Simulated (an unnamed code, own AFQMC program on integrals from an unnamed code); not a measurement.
# WSi (triplet): quantum Monte Carlo beside coupled cluster at distance W1–Si2 = 2.218 Å, def2-SVP, part 2 of 2

unnamed code, Gaussian basis, and an in-house AFQMC program on its integrals; all values are calculated; def2-SVP, frozen cores.

## (12) CCSD(T) on ROHF

in.yaml reads:

```yaml
crystal:
  periodic: [false, false, false]
  atoms:
    - {symbol: W, position_ang: [0.000000, 0.000000, 0.000000]}
    - {symbol: Si, position_ang: [0.000000, 0.000000, 2.218234]}
basis:
  gaussian: {orbitals: def2-SVP}
magnetization: {spin_polarized: false, initial_magnetization: 2}
correlation: {method: ccsd_t, electrons: outside_noble_gas, hamiltonian_folder: ham}
```

The run is started by

```sh
> dft run in.yaml --threads 1 --pin off --events-out ev --progress --plain --max-ram 1382MiB
```

The program printed, cut to the lines that bear on the results:

```text
Functional definition: HF
  name "HF"
  cite "Fock, Z. Phys. 61, 126 (1930) doi:10.1007/BF01340294"
  parent pbe
[...]
483 factors; integrals over basis functions are off by at most 8.3e-4 eV
[...]
mean field -9660.83398933 eV, -355.0291007594 hartree, gradient 2.0e-6 eV, S^2 2.000000; 28 other end points of the search recorded, 0 dependent functions left out
[...]
determinant -9660.83398933 eV, -355.0291007594 hartree, with singles and doubles -9667.74541368 eV, -355.2830909196 hartree
determinant -9660.41957056 eV, -355.0138711506 hartree, with singles and doubles -9667.08445490 eV, -355.2588011324 hartree
determinant -9660.41940832 eV, -355.0138651884 hartree, with singles and doubles -9667.09251601 eV, -355.2590973727 hartree
determinant -9660.05647421 eV, -355.0005276057 hartree, with singles and doubles -9667.09141370 eV, -355.2590568634 hartree
[...]
determinant -9658.32458616 eV, -354.9368818940 hartree, with singles and doubles -9664.97312458 eV, -355.1812111741 hartree
determinant -9658.19807651 eV, -354.9322327500 hartree, with singles and doubles -9664.26932483 eV, -355.1553470104 hartree
determinant -9658.02417470 eV, -354.9258419761 hartree, with singles and doubles -9664.11978813 eV, -355.1498516380 hartree
unrestricted determinant -9662.71897055 eV, -355.0983725417 hartree, S^2 4.4904
9 core orbitals not correlated: weight in the atoms' cores, before any rotation towards them, 0.999 or more for the frozen orbitals, at most 0.001 for the correlated occupied ones
reference -9660.83398933 eV, -355.0291007594 hartree; 6, 4 occupied and 35, 37 virtual orbitals, 483 factors
second order -7.04101703 eV of doubles, -0.02706120 eV of singles
cycle   1  -6.91021157 eV  change    1.2e-3 eV  update   5.3e-3
[...]
cycle  12  -6.91764582 eV  change   -4.7e-7 eV  update   8.1e-6
perturbative correction -0.50559749 eV, -0.0185803649 hartree
Total energy: -9668.25723263 eV, -355.3018999192 hartree
```

It took 17 s on 1 thread of Arm Neoverse V2, shared host.

From the report: correlation -7.4232 eV; T1 0.055; largest double amplitude 0.09.

This run also writes the integrals to the folder ham.

## (13) CCSDT(Q) on ROHF

Changes to in.yaml since step 12:

```diff
@@ -8,2 +8,2 @@
 magnetization: {spin_polarized: false, initial_magnetization: 2}
-correlation: {method: ccsd_t, electrons: outside_noble_gas, hamiltonian_folder: ham}
+correlation: {method: ccsdt_q, electrons: outside_noble_gas}
```

Launched as before.

The program printed, cut to the lines that bear on the results:

```text
Functional definition: HF
  name "HF"
  cite "Fock, Z. Phys. 61, 126 (1930) doi:10.1007/BF01340294"
  parent pbe
[...]
828 factors; integrals over basis functions are off by at most 2.2e-7 eV
[...]
mean field -9660.83401355 eV, -355.0291016495 hartree, gradient 2.2e-6 eV, S^2 2.000000; 29 other end points of the search recorded, 0 dependent functions left out
[...]
determinant -9660.83401355 eV, -355.0291016495 hartree, with singles and doubles -9667.74542518 eV, -355.2830913421 hartree
determinant -9660.41959535 eV, -355.0138720613 hartree, with singles and doubles -9667.08447112 eV, -355.2588017284 hartree
determinant -9660.41943314 eV, -355.0138661003 hartree, with singles and doubles -9667.09253142 eV, -355.2590979389 hartree
determinant -9660.05649853 eV, -355.0005284994 hartree, with singles and doubles -9667.09142177 eV, -355.2590571602 hartree
[...]
determinant -9658.32461301 eV, -354.9368828805 hartree, with singles and doubles -9664.97314870 eV, -355.1812120607 hartree
determinant -9658.19809892 eV, -354.9322335735 hartree, with singles and doubles -9664.26934661 eV, -355.1553478110 hartree
determinant -9658.02420299 eV, -354.9258430161 hartree, with singles and doubles -9664.11981075 eV, -355.1498524694 hartree
unrestricted determinant -9662.71898627 eV, -355.0983731194 hartree, S^2 4.4904
9 core orbitals not correlated: weight in the atoms' cores, before any rotation towards them, 0.999 or more for the frozen orbitals, at most 0.001 for the correlated occupied ones
reference -9660.83401355 eV, -355.0291016495 hartree; 6, 4 occupied and 35, 37 virtual orbitals, 828 factors
second order -7.04102912 eV of doubles, -0.02706116 eV of singles
cycle   1  -6.22649917 eV  change    8.4e-1 eV  update   2.1e-1
[...]
cycle  31  -7.42951381 eV  change   -3.7e-7 eV  update   7.4e-7
perturbative correction -0.10753783 eV, -0.0039519425 hartree
Total energy: -9668.37106519 eV, -355.3060831886 hartree
```

It took 51 s on 1 thread of Arm Neoverse V2, shared host; peak memory 0.44 GiB.

From the report: correlation -7.5371 eV; T1 0.052; largest double amplitude 0.11.

## (14) Phaseless AFQMC, CISD trial on ROHF

It reads the integrals that the CCSD(T) run on this determinant wrote.

The run is started by

```sh
> afqmc ham --method phaseless --trial cisd --walkers 60 --populations 1 --least-time 40 --time-step 0.005 --steps-per-block 50 --equilibration-blocks 40 --max-blocks 300 --target-error 0.00038 --factor-cut 1e-05 --start spin_pure --seed 8522 --release-times 0.24,0.6,1.2,2,3,4.2 --release-step 0.04 --release-every 4 --taylor-order 6
```

The program printed:

```text
orbitals 41  electrons 6 4  factors 331 of 483
reference energy -355.02910076 Eh
CCSD correlation -0.25421874 Eh in 18 cycles, weight of the determinant in the CISD state 0.7748
energy of the start -355.283321 Eh
 block  time / (1/Eh)  mean weight  energy / Eh
     1     0.250  0.9982  -355.278239
     2     0.500  1.0007  -355.278357
     3     0.750  0.9994  -355.280526
     4     1.000  0.9989  -355.289487
     5     1.250  1.0002  -355.285872
     6     1.500  1.0005  -355.285436
     7     1.750  0.9971  -355.286832
     8     2.000  0.9997  -355.283386
     9     2.250  1.0012  -355.284803
    10     2.500  0.9998  -355.288112
    17     4.250  1.0006  -355.298292
    25     6.250  1.0008  -355.301304
    33     8.250  0.9986  -355.302355
    41    10.250  1.0009  -355.304528
    49    12.250  0.9988  -355.299191
    57    14.250  0.9995  -355.295517
    65    16.250  1.0016  -355.304681
    73    18.250  0.9999  -355.284705
    81    20.250  1.0004  -355.293571
    89    22.250  1.0007  -355.310528
    97    24.250  1.0006  -355.299265
   105    26.250  0.9990  -355.292065
   113    28.250  1.0002  -355.296692
   121    30.250  1.0012  -355.290528
   129    32.250  1.0002  -355.288823
   137    34.250  1.0003  -355.288189
   145    36.250  0.9995  -355.300799
   153    38.250  0.9993  -355.299417
   161    40.250  0.9989  -355.302347
   169    42.250  1.0006  -355.314231
   177    44.250  0.9989  -355.291800
   185    46.250  0.9994  -355.342839
   193    48.250  0.9940  -355.286377
   201    50.250  0.9975  -355.304266
   209    52.250  1.0014  -355.289903
   217    54.250  1.0009  -355.285190
   225    56.250  0.9994  -355.275662
   233    58.250  0.9993  -355.291507
   241    60.250  0.9976  -355.292372
   249    62.250  0.9994  -355.317131
   257    64.250  1.0004  -355.299667
   265    66.250  0.9991  -355.297678
   273    68.250  0.9997  -355.298941
   281    70.250  0.9994  -355.317395
   289    72.250  0.9999  -355.290486
   297    74.250  1.0002  -355.293358
   305    76.250  0.9980  -355.323813
   313    78.250  0.9999  -355.315585
   321    80.250  0.9992  -355.315526
   329    82.250  0.9986  -355.297237
   337    84.250  0.9989  -355.287221
blocks merged  error / Eh  count
     1  0.000681  300
     2  0.000816  150
     4  0.000908  75
     8  0.001034  37
    16  0.001121  18
    32  0.000799  9
released: time / (1/Eh)  energy / Eh  error  mean overlap
  0.24  -355.301211  0.001347  1.0032
  0.60  -355.300769  0.001031  1.0177
  1.20  -355.302578  0.001790  1.0304
  2.00  -355.305560  0.001765  1.0283
  3.00  -355.302938  0.003393  1.0197
  4.20  -355.303170  0.003069  0.9939
energy -355.299620 +/- 0.001121 Eh
```

Energy -9668.1952 ± 0.0305 eV. Caveats: constraint bias not in the error; error above the target.

## (15) Phaseless AFQMC, single-determinant trial on ROHF

It reads the integrals that the CCSD(T) run on this determinant wrote.

The run is started by

```sh
> afqmc ham --method phaseless --trial hf --walkers 120 --populations 1 --least-time 40 --time-step 0.005 --steps-per-block 20 --equilibration-blocks 160 --max-blocks 600 --target-error 0.00114 --factor-cut 1e-05 --start spin_pure --seed 1045 --taylor-order 6
```

The program printed:

```text
orbitals 41  electrons 6 4  factors 331 of 483
reference energy -355.02910076 Eh
CCSD correlation -0.25421874 Eh in 18 cycles, weight of the determinant in the CISD state 0.7748
energy of the start -355.029102 Eh
 block  time / (1/Eh)  mean weight  energy / Eh
     1     0.100  1.0002  -355.066329
     2     0.200  1.0013  -355.095080
     3     0.300  1.0019  -355.123016
     4     0.400  1.0015  -355.135456
     5     0.500  1.0012  -355.160105
     6     0.600  1.0015  -355.170945
     7     0.700  1.0022  -355.192465
     8     0.800  1.0016  -355.198462
     9     0.900  0.9997  -355.211702
    10     1.000  0.9992  -355.219026
    20     2.000  0.9993  -355.241605
    39     3.900  1.0009  -355.351452
    58     5.800  1.0014  -355.328421
    77     7.700  1.0006  -355.247347
    96     9.600  1.0012  -355.283641
   115    11.500  1.0010  -355.300921
   134    13.400  1.0010  -355.318170
   153    15.300  0.9978  -355.268325
   172    17.200  0.9990  -355.274694
   191    19.100  1.0000  -355.277361
   210    21.000  1.0042  -355.317044
   229    22.900  0.9989  -355.281037
   248    24.800  0.9998  -355.317583
   267    26.700  0.9995  -355.288705
   286    28.600  1.0005  -355.302144
   305    30.500  0.9982  -355.300463
   324    32.400  1.0011  -355.303606
   343    34.300  1.0009  -355.277759
   362    36.200  0.9991  -355.306128
   381    38.100  0.9991  -355.272005
   400    40.000  0.9992  -355.286414
   419    41.900  1.0005  -355.272351
   438    43.800  1.0009  -355.290810
   457    45.700  0.9982  -355.292838
   476    47.600  1.0005  -355.260055
   495    49.500  0.9988  -355.276855
   514    51.400  0.9997  -355.370312
   533    53.300  1.0008  -355.257679
   552    55.200  0.9996  -355.331940
   571    57.100  0.9986  -355.332611
   590    59.000  1.0010  -355.318711
   609    60.900  1.0000  -355.264039
   628    62.800  1.0002  -355.292641
   647    64.700  1.0001  -355.267381
   666    66.600  0.9999  -355.277744
   685    68.500  0.9986  -355.252086
   704    70.400  1.0013  -355.328513
   723    72.300  0.9947  -355.266785
   742    74.200  0.9912  -355.312024
blocks merged  error / Eh  count
     1  0.001283  600
     2  0.001747  300
     4  0.002311  150
     8  0.002952  75
    16  0.003654  37
    32  0.003703  18
    64  0.003890  9
energy -355.289686 +/- 0.003703 Eh
```

Energy -9667.9249 ± 0.1008 eV. The run doesn't count as converged. Caveats: constraint bias not in the error; error above the target.

## (16) AFQMC on the ladder

On the ROHF determinant, counted from CCSDT(Q) (a yardstick, not exact):

| level | energy (eV) | from CCSDT(Q) (kJ/mol) | statistical error (kJ/mol) |
| --- | --- | --- | --- |
| HF | -9660.8340 | +727.2 |  |
| MP2 | -9667.9021 | +45.3 |  |
| CCSD | -9667.7516 | +59.8 |  |
| CCSD(T) | -9668.2572 | +11.0 |  |
| CCSDT(Q) | -9668.3711 | 0.0 |  |
| Phaseless AFQMC, CISD trial, step 0.005, 60 walkers | -9668.1952 | +17.0 | 2.9 |

The functionals' totals stand on their own zeros and serve differences with other points: PBE -9692.618 eV; r2SCAN -9695.604 eV; PBE0 -9691.679 eV; B3LYP -9696.537 eV; wB97M-V -9691.975 eV; B2PLYP -9686.279 eV.

## (17) Outcome

The summary covers parts 1 to 2.

| quantity | value |
| --- | --- |
| CCSD(T) on ROHF from CCSDT(Q) | +11.0 kJ/mol |
| Phaseless AFQMC, CISD trial on ROHF from CCSDT(Q) | +17.0 ± 2.9 kJ/mol |

In words: On ROHF the phaseless walk with the CISD trial lies +17.0 kJ/mol from CCSDT(Q), 6 times its error bar. Error bars are statistical and leave out the constraint, the time step and what remains of the start. W carries a core potential, and spin-orbit coupling is left out.
